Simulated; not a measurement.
# ZrSc3F2: one candidate of a structure search

Where does this trial cell of ZrSc3F2 go when cell and atoms are let free?

Computed with an electronic-structure code (DFT PBE, scalar-relativistic, plane waves, PAW, unless a step's input says otherwise).

1 further run of the same task is left out (it didn't finish).

### Step 1. The structure to begin with

It takes space group P4mm (No. 99, tetragonal). Conventional cell: a = 3.363 Å, b = 3.363 Å, c = 7.319 Å, α = 90.00°, β = 90.00°, γ = 90.00°. Around Zr (site symmetry 4mm) lie 5 F at 2.51 to 2.61 Å. Sc (site symmetry 2mm) has 4 Sc at 2.38 Å and 4 F at 2.56 to 2.58 Å in its first shell of neighbours. Around Sc (site symmetry 4mm) lie 5 F at 2.52 to 2.60 Å. F (site symmetry 4mm) has 8 Sc at 2.52 to 2.58 Å and 1 Zr at 2.61 Å in its first shell of neighbours. F (site symmetry 4mm) is surrounded by 4 Zr at 2.51 Å and 5 Sc at 2.56 to 2.60 Å.

Coordinates:

```cif
data_structure
_symmetry_space_group_name_H-M 'P4mm'
_symmetry_Int_Tables_number 99
_cell_length_a 3.3629
_cell_length_b 3.3629
_cell_length_c 7.3191
_cell_angle_alpha 90.000
_cell_angle_beta 90.000
_cell_angle_gamma 90.000
_cell_volume 82.77
loop_
_atom_site_label
_atom_site_type_symbol
_atom_site_symmetry_multiplicity
_atom_site_Wyckoff_symbol
_atom_site_fract_x
_atom_site_fract_y
_atom_site_fract_z
_atom_site_occupancy
Zr1 Zr 1 b 0.50000 0.50000 0.62362 1
Sc1 Sc 2 c 0.50000 0.00000 0.99831 1
Sc2 Sc 1 a 0.00000 0.00000 0.37926 1
F1 F 1 b 0.50000 0.50000 0.26656 1
F2 F 1 a 0.00000 0.00000 0.73394 1
```

The cell is invented: species swapped into a database cell of Zr2P3S (P4mm, No. 99), with F on the Zr sites, Sc on the P sites and Zr on the S sites. The dimensions are guesses.

### Step 2. Probe: one point on a coarse mesh

Contents of input.yaml:

```yaml
crystal:
  lattice:
    - [3.36289044, 0.0, 0.0]
    - [0.0, 3.36289044, 0.0]
    - [0.0, 0.0, 7.31905477]
  atoms:
    - { symbol: Zr, position: [0.5, 0.5, 0.62362391] }
    - { symbol: Sc, position: [0.5, 0.0, 0.99830878] }
    - { symbol: Sc, position: [0.0, 0.5, 0.99830878] }
    - { symbol: Sc, position: [0.0, 0.0, 0.37925726] }
    - { symbol: F, position: [0.5, 0.5, 0.26656356] }
    - { symbol: F, position: [0.0, 0.0, 0.73393774] }
basis:
  ecutwfc: 420
kpoints:
  mp_grid: { grid: [6, 6, 4] }
hamiltonian:
  xc: pbe
scf:
  occupations: { method: gaussian, width: 0.1 }
  lower_state_search: "off"
output:
  forces: true
  stress: true
  eigenvalues: true
```

Command:

```console
> dft run input.yaml --threads 1 --pin off --max-ram 2560MiB --backend cpu --events-out ev --progress --plain --runs-dir out
```

Log, cut to the lines that bear on the results:

```text
[...]
SCF converged after 8 iterations
Free energy (F): -12204.542085 eV
[...]
E sigma→0 (E₀):  -12204.526856 eV
Entropy (-TS):   -0.030457 eV (-5.076 meV/atom)
Fermi energy:    15.397991 eV
[...]
--- Forces (eV/Å), atoms counted from 1 ---
  atom   1  Zr     0.00000000     0.00000000     0.71930253
  atom   2  Sc     0.00000000     0.00000000     0.09488607
  atom   3  Sc     0.00000000     0.00000000     0.09488607
  atom   4  Sc     0.00000000     0.00000000    -0.92164812
  atom   5  F     -0.00000000     0.00000000    -0.60325836
  atom   6  F      0.00000000     0.00000000     0.61575730
[...]
--- Stress (GPa, compression-positive) ---
       29.348725       0.000000       0.000000
        0.000000      29.348725       0.000000
        0.000000       0.000000      17.914563
  P = ⅓ Tr σ = 25.5373 GPa (255.373 kbar)
--- Band table (eV; the first three rows and the last of 30) ---
[...]
```

Wall time 6.7 s (1 thread of Arm Neoverse V2, shared host); peak memory 0.35 GiB.

From the probe: pressure 25.5 GPa, largest force 0.92 eV/Å, gap on this mesh none (metal). A cheap, loose relaxation comes first.

[end of part 1 of 3]
